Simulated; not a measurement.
# FeGe2 (I4/mcm): the volume at zero pressure, part 2 of 4

Where does the pressure of FeGe2 (I4/mcm) vanish?

DFT r²SCAN, scalar-relativistic, plane waves, PAW. Earlier steps stand in the parts before.

**3. Another level, run 2**

Contents of input.yaml:

```yaml
crystal:
  lattice:
    - [-2.9516507454, 2.9516507454, 2.4771276378]
    - [2.9516507454, -2.9516507454, 2.4771276378]
    - [2.9516507454, 2.9516507454, -2.4771276378]
  atoms:
    - { symbol: Fe, position: [0.75, 0.75, 0.0], spin: 2.5 }
    - { symbol: Fe, position: [0.25, 0.25, 0.0], spin: 2.5 }
    - { symbol: Ge, position: [0.1559923461, 0.6559923461, 0.8119846922] }
    - { symbol: Ge, position: [0.3440076539, 0.1559923461, 0.5] }
    - { symbol: Ge, position: [0.6559923461, 0.8440076539, 0.5] }
    - { symbol: Ge, position: [0.8440076539, 0.3440076539, 0.1880153078] }
basis:
  ecutwfc: 500
  ecutrho_ratio: 4
kpoints:
  mp_grid: { grid: [10, 10, 10] }
hamiltonian:
  xc: r2scan
scf:
  occupations: { method: gaussian, width: 0.05 }
output:
  forces: true
  stress: true
  eigenvalues: true
  populations: true
magnetization:
  spin_polarized: true
relax:
  f_tol: 0.02
  max_steps: 40
  cell: { stress_tol: 0.2, fix: [volume] }
```

Started as:

```bash
$ dft run input.yaml --threads 2 --pin off --max-ram 5120MiB --backend cpu --events-out ev --progress --plain --runs-dir out
```

Standard output:

```text
Warning: RAYON_NUM_THREADS=2 ignored (pool sized by the plan → 2); use --threads N
Engine: dft, x86_64-unknown-linux-gnu
Pseudopotentials: kind: paw
Pseudopotential: Fe, paw, valence charge 16, recommended cutoff 500 eV (meta_gga), Fe.paw
Pseudopotential: Ge, paw, valence charge 14, recommended cutoff 500 eV (meta_gga), Ge.paw
Functional definition: r2SCAN
  parameter k0 = 0.174
  parameter k1 = 0.065
  parameter a1 = 4.9479
  exchange = r2scan_x(k0 = k0, k1 = k1, a1 = a1)
  correlation = r2scan_c
Crystal: 6 atoms, lattice volume = 86.325 Å³
Basis set: ecut = 500 eV, 2177 PW (Γ), exchange–correlation on 144×144×144 points (64 copies of the dense FFT grid, shifted against one another)
Bands: 56, of which v1, the nominal top of the filled ones, is band 44 counted from 1 (43 counted from 0)
Symmetry: 16 space group operations
Space group: I4/mcm (ITA 140), of the structure as read, at distance tolerance 4.4e-5 Å
Magnetic group: BNS 140.541 (UNI 1201), of the structure as read, at distance tolerance 4.4e-5 Å
k-points: 102 of 1000
Non-local potential: Fe, projectors of the file, l = 0: 3, l = 1: 2, l = 2: 3, l = 3: 1
Non-local potential: Ge, projectors of the file, l = 0: 2, l = 1: 2, l = 2: 3, l = 3: 1
PAW form: soft (Blöchl's): semilocal exchange-correlation on the pseudo side does not see the compensation charge
PAW frozen core: Fe, regenerated for the run's functional (the file was generated under x = pbe(κ = 0.804, μ = 0.2195149727645171), c = pbe(β = 0.06672455060314922))
PAW frozen core: Ge, regenerated for the run's functional (the file was generated under x = pbe(κ = 0.804, μ = 0.2195149727645171), c = pbe(β = 0.06672455060314922))
PAW one-centre angular grid: Fe, 590 points (default); XC on 160 Gauss nodes
PAW one-centre angular grid: Ge, 590 points (default); XC on 160 Gauss nodes
Initial density: superposition of atomic densities (chi_scale 0.1, normalization cell)
Starting moments: Σ|m| = 5 μB on 2 of 6 sites
Initial wavefunctions: pseudopotential atomic-orbital guess
Functional: x = r2scan, c = r2scan; τ floored in thin density (d = 2e-4 eV/Å³)
iter 1 solved again at ethr=1.45e-3 eV; its pass at ethr=3.10e-3 eV (dr2=1.28e0 eV) is discarded
SCF iter   1: F=—  HF=-26180.636451 eV  |F-HF|=—  |Δ(HF+E_count)|=         —  Δρ=3.31e-2 (↑1.75e-2 ↓3.31e-2)  dr2=1.41e0  dr2_τ=1.55e-2  dr2_m=1.39e-1  M=4.127 μB ∫|m|=5.183 μB  β_m=1.00  ethr=1.45e-3  ⟨swp⟩=2.8  Hψ=55435  notcnv=0
Mixer restart at iter 1: flushing history
preconditioner: auto → Kerker (q_TF=auto, 2.737 Å⁻¹)  [metal: Δε(μ)=0.000 eV  Ē_g=19.829 eV  σ=0.050 eV  W_gap=0.00  n_scr=34 (ndim 8)  ℏωp=33.9 eV  f_vac=0.000  D(μ)=3.49/eV (n_scr^D=34)]
spin=Collinear: Kerker preconditioning applied to the charge; magnetization (m = ρ↑ − ρ↓) channel mixes plain (no charge-response kernel on spin).
SCF iter   2: F=—  HF=-26180.865243 eV  |F-HF|=—  |Δ(HF+E_count)|=   2.29e-1  Δρ=1.66e-2 (↑1.39e-2 ↓1.66e-2)  dr2=1.15e0  dr2_τ=2.12e-3  dr2_m=1.13e-2  M=3.867 μB ∫|m|=5.316 μB  β_m=1.00  ethr=1.45e-3  ⟨swp⟩=3.0  Hψ=18535  notcnv=0  defer=774  κ⁻¹=1.0e0(r=1)
SCF iter   3: F=—  HF=-26181.446026 eV  |F-HF|=—  |Δ(HF+E_count)|=   5.81e-1  Δρ=1.55e-2 (↑1.25e-2 ↓1.55e-2)  dr2=1.15e0  dr2_τ=1.04e-3  dr2_m=5.06e-3  M=3.783 μB ∫|m|=5.271 μB  β_m=1.00  ethr=1.30e-3  ⟨swp⟩=2.0  Hψ=14645  notcnv=0  defer=976  κ⁻¹=9.4e-3(r=2)
SCF iter   4: F=—  HF=-26182.674330 eV  |F-HF|=—  |Δ(HF+E_count)|=    1.23e0  Δρ=8.54e-3 (↑8.48e-3 ↓8.54e-3)  dr2=6.38e-1  dr2_τ=7.13e-4  dr2_m=5.39e-4  M=3.602 μB ∫|m|=4.993 μB  β_m=1.00  ethr=1.30e-3  ⟨swp⟩=2.8  Hψ=15886  notcnv=0  defer=990  κ⁻¹=6.6e-3(r=3)
SCF iter   5: F=—  HF=-26181.893923 eV  |F-HF|=—  |Δ(HF+E_count)|=   7.80e-1  Δρ=8.68e-3 (↑6.62e-3 ↓8.68e-3)  dr2=9.99e-2  dr2_τ=2.23e-3  dr2_m=3.72e-3  M=3.391 μB ∫|m|=4.590 μB  β_m=1.00  ethr=7.25e-4  ⟨swp⟩=3.0  Hψ=22115  notcnv=0  defer=931  κ⁻¹=5.2e-3(r=4)
SCF iter   6: F=—  HF=-26182.582531 eV  |F-HF|=—  |Δ(HF+E_count)|=         —  Δρ=7.29e-3 (↑7.29e-3 ↓2.25e-3)  dr2=3.01e-2  dr2_τ=6.11e-4  dr2_m=1.14e-2  M=3.341 μB ∫|m|=4.632 μB  β_m=1.00  ethr=1.13e-4  ⟨swp⟩=3.0  Hψ=24333  notcnv=0  defer=961
Mixer restart at iter 6: flushing history
SCF iter   7: F=—  HF=-26182.630661 eV  |F-HF|=—  |Δ(HF+E_count)|=   4.81e-2  Δρ=3.87e-3 (↑3.87e-3 ↓3.28e-3)  dr2=3.05e-2  dr2_τ=3.23e-4  dr2_m=1.18e-4  M=3.342 μB ∫|m|=4.617 μB  β_m=1.00  ethr=3.42e-5  ⟨swp⟩=2.0  Hψ=17778  notcnv=0  defer=965  κ⁻¹=1.0e0(r=1)
SCF iter   8: F=—  HF=-26182.658216 eV  |F-HF|=—  |Δ(HF+E_count)|=   2.76e-2  Δρ=3.24e-3 (↑2.73e-3 ↓3.24e-3)  dr2=2.47e-2  dr2_τ=2.45e-4  dr2_m=8.22e-5  M=3.352 μB ∫|m|=4.626 μB  β_m=1.00  ethr=3.42e-5  ⟨swp⟩=2.0  Hψ=12919  notcnv=0  defer=965  κ⁻¹=5.8e-2(r=2)
SCF iter   9: F=—  HF=-26182.687518 eV  |F-HF|=—  |Δ(HF+E_count)|=   2.93e-2  Δρ=1.06e-3 (↑1.06e-3 ↓8.71e-4)  dr2=4.46e-3  dr2_τ=1.39e-5  dr2_m=4.23e-5  M=3.378 μB ∫|m|=4.676 μB  β_m=1.00  ethr=2.81e-5  ⟨swp⟩=2.1  Hψ=21749  notcnv=0  defer=966  κ⁻¹=7.8e-3(r=3)
SCF iter  10: F=—  HF=-26182.688016 eV  |F-HF|=—  |Δ(HF+E_count)|=   4.98e-4  Δρ=5.34e-4 (↑4.83e-4 ↓5.34e-4)  dr2=1.14e-3  dr2_τ=7.81e-6  dr2_m=9.78e-6  M=3.368 μB ∫|m|=4.666 μB  β_m=1.00  ethr=5.07e-6  ⟨swp⟩=2.0  Hψ=22245  notcnv=0  defer=969  κ⁻¹=3.0e-3(r=4)
SCF iter  11: F=—  HF=-26182.687950 eV  |F-HF|=—  |Δ(HF+E_count)|=   6.65e-5  Δρ=2.30e-4 (↑1.57e-4 ↓2.30e-4)  dr2=6.88e-5  dr2_τ=5.23e-7  dr2_m=5.52e-6  M=3.364 μB ∫|m|=4.658 μB  β_m=1.00  ethr=1.30e-6  ⟨swp⟩=2.0  Hψ=21473  notcnv=0  defer=969  κ⁻¹=1.5e-3(r=5)
SCF iter  12: F=—  HF=-26182.688055 eV  |F-HF|=—  |Δ(HF+E_count)|=   1.06e-4  Δρ=1.74e-4 (↑1.12e-4 ↓1.74e-4)  dr2=4.51e-5  dr2_τ=2.31e-7  dr2_m=2.51e-6  M=3.363 μB ∫|m|=4.653 μB  β_m=1.00  ethr=7.82e-8  ⟨swp⟩=2.2  Hψ=15703  notcnv=0  defer=969  κ⁻¹=1.3e-4(r=6)
SCF iter  13: F=—  HF=-26182.688196 eV  |F-HF|=—  |Δ(HF+E_count)|=   1.41e-4  Δρ=7.57e-5 (↑7.57e-5 ↓6.55e-5)  dr2=4.95e-6  dr2_τ=5.47e-8  dr2_m=2.08e-6  M=3.355 μB ∫|m|=4.644 μB  β_m=1.00  ethr=5.12e-8  ⟨swp⟩=2.0  Hψ=20434  notcnv=0  defer=969  κ⁻¹=2.3e-5(r=7)
SCF iter  14: F=—  HF=-26182.688185 eV  |F-HF|=—  |Δ(HF+E_count)|=   1.10e-5  Δρ=5.64e-5 (↑4.61e-5 ↓5.64e-5)  dr2=2.24e-6  dr2_τ=4.06e-8  dr2_m=1.03e-6  M=3.352 μB ∫|m|=4.642 μB  β_m=1.00  ethr=5.62e-9  ⟨swp⟩=2.0  Hψ=20434  notcnv=0  defer=969  κ⁻¹=1.1e-5(r=8)
SCF iter  15: F=—  HF=-26182.688204 eV  |F-HF|=—  |Δ(HF+E_count)|=   1.93e-5  Δρ=5.21e-5 (↑2.45e-5 ↓5.21e-5)  dr2=3.52e-6  dr2_τ=1.51e-8  dr2_m=2.15e-7  M=3.350 μB ∫|m|=4.640 μB  β_m=1.00  ethr=2.55e-9  ⟨swp⟩=2.0  Hψ=20423  notcnv=0  defer=969  κ⁻¹=2.8e-6(r=8)
SCF iter  16: F=—  HF=-26182.688218 eV  |F-HF|=—  |Δ(HF+E_count)|=   1.36e-5  Δρ=2.68e-5 (↑1.99e-5 ↓2.68e-5)  dr2=5.62e-7  dr2_τ=6.38e-9  dr2_m=1.35e-7  M=3.348 μB ∫|m|=4.637 μB  β_m=1.00  ethr=2.55e-9  ⟨swp⟩=2.0  Hψ=20442  notcnv=0  defer=969  κ⁻¹=1.7e-6(r=8)
SCF iter  17: F=—  HF=-26182.688219 eV  |F-HF|=—  |Δ(HF+E_count)|=   1.78e-6  Δρ=1.99e-5 (↑1.98e-5 ↓1.99e-5)  dr2=7.03e-7  dr2_τ=3.81e-9  dr2_m=4.70e-9  M=3.346 μB ∫|m|=4.634 μB  β_m=1.00  ethr=6.39e-10  ⟨swp⟩=2.2  Hψ=20514  notcnv=0  defer=969  κ⁻¹=8.9e-6(r=8)
SCF iter  18: F=—  HF=-26182.688220 eV  |F-HF|=—  |Δ(HF+E_count)|=   6.95e-7  Δρ=1.15e-5 (↑1.15e-5 ↓1.10e-5)  dr2=1.59e-7  dr2_τ=1.82e-9  dr2_m=5.41e-9  M=3.345 μB ∫|m|=4.633 μB  β_m=1.00  ethr=6.39e-10  ⟨swp⟩=2.0  Hψ=20444  notcnv=0  defer=969  κ⁻¹=8.5e-6(r=8)
SCF iter  19: F=—  HF=-26182.688221 eV  |F-HF|=—  |Δ(HF+E_count)|=   4.62e-7  Δρ=4.15e-6 (↑2.36e-6 ↓4.15e-6)  dr2=3.10e-8  dr2_τ=1.30e-10  dr2_m=1.36e-9  M=3.344 μB ∫|m|=4.633 μB  β_m=1.00  ethr=1.80e-10  ⟨swp⟩=2.0  Hψ=20454  notcnv=0  defer=969  κ⁻¹=2.2e-5(r=8)
SCF iter  20: F=—  HF=-26182.688221 eV  |F-HF|=—  |Δ(HF+E_count)|=   1.40e-7  Δρ=2.05e-6 (↑1.83e-6 ↓2.05e-6)  dr2=5.20e-9  dr2_τ=6.14e-11  dr2_m=3.10e-10  M=3.345 μB ∫|m|=4.633 μB  β_m=1.00  ethr=3.52e-11  ⟨swp⟩=2.0  Hψ=20436  notcnv=0  defer=969  κ⁻¹=8.3e-6(r=8)
SCF iter  21: F=—  HF=-26182.688221 eV  |F-HF|=—  |Δ(HF+E_count)|=   5.21e-8  Δρ=2.27e-6 (↑2.27e-6 ↓1.23e-6)  dr2=9.48e-9  dr2_τ=2.24e-11  dr2_m=3.83e-10  M=3.345 μB ∫|m|=4.633 μB  β_m=1.00  ethr=5.91e-12  ⟨swp⟩=2.1  Hψ=20493  notcnv=0  defer=969  κ⁻¹=6.1e-6(r=8)
SCF iter  22: F=-26182.688221 eV  HF=-26182.688221 eV  |F-HF|=1.52e-8  |Δ(HF+E_count)|=   1.15e-8  Δρ=4.01e-6 (↑4.01e-6 ↓1.36e-6)  dr2=5.19e-9  dr2_τ=1.35e-10  dr2_m=5.44e-9  M=3.345 μB ∫|m|=4.633 μB  ethr=5.91e-12  ⟨swp⟩=7.1  Hψ=43499  notcnv=0
SCF 1 converged in 22 iterations: F = -26182.688221 eV  dr2 = 5.19e-9
relax step   1: F+E_penalty+E_count = -26182.68822077 eV  Δ(F+E_penalty+E_count) = +0.000e0 eV  max|allowed force component| = 7.993e-2 eV/Å  Δτ_max = 0.0000 Å  P = -0.223 GPa  Ω = 86.325 Å³  fix = [volume]  reactions: volume -0.223 GPa  (22 SCF iters, dr2 threshold 1.00e-7 eV, accepted)
[... 21 lines left out ...]
relax step   2: F+E_penalty+E_count = -26182.69750717 eV  Δ(F+E_penalty+E_count) = -9.286e-3 eV  max|allowed force component| = 2.772e-3 eV/Å  Δτ_max = 0.0112 Å  P = -0.118 GPa  Ω = 86.325 Å³  energy of the carried Pulay correction = -3.696e-17 eV  fix = [volume]  reactions: volume -0.118 GPa  (13 SCF iters, dr2 threshold 6.00e-7 eV, accepted)
[... 17 lines left out ...]
relax step   3: F+E_penalty+E_count = -26182.69754112 eV  Δ(F+E_penalty+E_count) = -3.395e-5 eV  max|allowed force component| = 2.804e-3 eV/Å  Δτ_max = 0.0000 Å  P = -0.122 GPa  Ω = 86.325 Å³  fix = [volume]  reactions: volume -0.122 GPa  stress off target by 6.35e-2 GPa on what of the cell is left free  SCF on the basis re-selected at this cell (its energy is not comparable with the rows above)  (12 SCF iters)
basis re-selected at this cell: Δ(F+E_penalty+E_count) = -3.395e-5 eV, ΔP = -0.004 GPa vs the last step (what re-selecting the basis moved, of the pressure what is left beyond the Pulay correction that the steps carried, after the strain that the cell walked since its last selection, with what the two solves' SCF thresholds leave and, on support functions, any second-order correction that the steps lacked; it is no measure of the basis error at this ecutwfc). This SCF's stress stands 6.35e-2 GPa from its target on what of the cell is left free (relax.cell.stress_tol is 2.00e-1 GPa) and its largest allowed force component is 2.80e-3 eV/Å (relax.f_tol is 2.00e-2 eV/Å): within both
SCF converged after 12 iterations
Stability not checked: this state was not tested for a lower state beside it, because the mixer in use, unlike msr1, does not test its closes by its own steps (another_mixer; see scf.mixing.algorithm and scf.lower_state_search)
Magnetization: 3.3770 μB (45.6885 up, 42.3115 down)
Absolute magnetization: 4.6742 μB (∫|ρ↑−ρ↓|, with the PAW one-centre terms)
Spin contamination: 0.3524 ħ² per cell (⟨S²⟩ above its minimum at these occupations)
Per-site moments (μB) at R_I (Å): [(1.9883105170117987, 1.0122521569435647), (1.9883105170117987, 1.0122521569435647), (-0.07990898753984618, 1.0550958357578977), (-0.07990898753984677, 1.0550958357578977), (-0.07990898753984671, 1.0550958357578977), (-0.07990898753984707, 1.0550958357578977)]
Free energy (F): -26182.697541 eV
Harris-Foulkes:  -26182.697541 eV  (|F-HF|=0.00e0)
Internal energy: -26182.693553 eV  (E = F + TS)
E sigma→0 (E₀):  -26182.695547 eV
Entropy (-TS):   -0.003988 eV (-0.665 meV/atom)
Fermi energy:    15.032973 eV
--- Per-component energies (eV) ---
  E_band       = -861.237366
  E_kinetic    = 1152.777266
  E_local      = -12738.451552  (includes V_loc(G=0)·N_el)
  E_nonlocal   = 2119.659919
  E_hartree    = 5557.686651
  E_xc         = -506.238710
  E_vxc        = -613.484296  (∫ρ·V_xc dr)
  E_paw        = -10889.905371  (= ΣΔE_a)
  E_vpaw       = -1937.150233  (= ΣTr[D̂ρ^β])
  E_aug_tail   = 0.000584  (compensation charges beyond the density's cutoff)
  E_vtau       = 40.036696  (kinetic-family band-sum trace: ∫τ·v_τ [+ j·A + Jᵃ·Aᵃ] dr)
  E_ewald      = -10873.300327
  E_core_change = -4.922013  (= ΣΔE_core)
  E_smearing   = -0.003988  (= −TS)
  E_closure    = -0.000000  (closes the sum)
  Σ components = -26182.697541   (vs F -26182.697541, Δ=0.00e0)
--- Forces (eV/Å), atoms counted from 1 ---
  atom   1  Fe     0.00000000     0.00000000     0.00000000
  atom   2  Fe     0.00000000     0.00000000     0.00000000
  atom   3  Ge    -0.00280433    -0.00280433     0.00000000
  atom   4  Ge    -0.00280433     0.00280433     0.00000000
  atom   5  Ge     0.00280433    -0.00280433     0.00000000
  atom   6  Ge     0.00280433     0.00280433     0.00000000
  max |Σ_I F_I| component: 6.94e-18 eV/Å
--- Stress (GPa, compression-positive) ---
       -0.153379       0.000000       0.000000
        0.000000      -0.153379       0.000000
        0.000000      -0.000000      -0.058187
  P = ⅓ Tr σ = -0.1216 GPa (-1.216 kbar)
--- Band table (eV; the first three rows and the last of 204) ---
  k-point 0 ↑: bands = ["-76.8317", "-76.7963", "-41.9194", "-41.6280", "-41.4371", "-41.4371", "-41.4053", "-41.4053", "-10.4285", "-10.4123", "-10.4082", "-10.3999", "-10.3766", "-10.3766", "-10.3722", "-10.3722", "-10.3470", "-10.3318", "-10.3265", "-10.3265", "-10.3173", "-10.3063", "-10.2937", "-10.2937", "-10.2841", "-10.2481", "-10.2481", "-10.2456", "0.9022", "7.2216", "8.2148", "8.2148", "10.4428", "10.4428", "10.5056", "10.8060", "11.2410", "11.7145", "12.3590", "12.3981", "12.3981", "12.6202", "13.0053", "13.0058", "13.0058", "13.1771", "14.6979", "14.6979", "14.8033", "15.0177", "19.2016", "20.2921", "20.6130", "20.6130", "22.0382", "23.8326"]
[... 3 lines left out ...]
--- Relaxed structure (2 steps of the walk, 2 accepted, 1 SCFs on fresh bases) ---
  F+E_penalty+E_count = -26182.69754112 eV   max|allowed force component| = 2.804e-3 eV/Å   (the final SCF, on the basis selected at the relaxed cell)
  cell:  # Å, volume = 86.3253 Å³
    - [-2.965560453696252, 2.965560453696252, 2.453944622893491]
    - [2.965560453696252, -2.965560453696252, 2.453944622893491]
    - [2.965560453696252, 2.965560453696252, -2.453944622893491]
  atoms:
    - { symbol: Fe, position: [0.7500000000000001, 0.7500000000000001, -8.425943506694157e-35] }
    - { symbol: Fe, position: [0.25, 0.25, -4.81482486096809e-35] }
    - { symbol: Ge, position: [0.15465052093254175, 0.6546505209325417, 0.8093010418650834] }
    - { symbol: Ge, position: [0.34534947906745833, 0.1546505209325417, 0.5] }
    - { symbol: Ge, position: [0.6546505209325418, 0.8453494790674585, 0.5] }
    - { symbol: Ge, position: [0.8453494790674583, 0.3453494790674584, 0.19069895813491664] }
--- Löwdin populations: 6 sites ---
  site symbol       q [e]    m [muB]
     0     Fe     15.5294     2.0051
     1     Fe     15.5294     2.0051
     2     Ge     14.1457    -0.1473
     3     Ge     14.1457    -0.1473
     4     Ge     14.1457    -0.1473
     5     Ge     14.1457    -0.1473
  spilling = 0.004073 (of n_electrons = 88.000000)
```

Wall time 10 min (2 threads of Intel Xeon at 2.50GHz (Skylake/Cascade Lake), shared host); peak memory 1.3 GiB.

Relaxation path:

| step | energy from step 1 (meV/atom) | largest force component (eV/Å) | pressure (GPa) | volume (Å³/atom) |
| --- | --- | --- | --- | --- |
| 1 | 0.0 | 0.080 | -0.22 | 14.388 |
| 2 | -1.5 | 0.003 | -0.12 | 14.388 |
| 3 | -1.6 | 0.003 | -0.12 | 14.388 |

Step 1 is the start. Step 3 repeats the geometry before it on a plane-wave basis chosen anew for the final cell, which leaves the energy as it was. The run keeps the 16 symmetry operations that it found, so it can't reach a distortion that breaks them.

Result: volume 14.388 Å³/atom, pressure -0.12 GPa, a metal on this mesh, moments in the atoms' spheres Fe 1.99; Ge -0.08 μB.

(Part 2 of 4 ends here.)
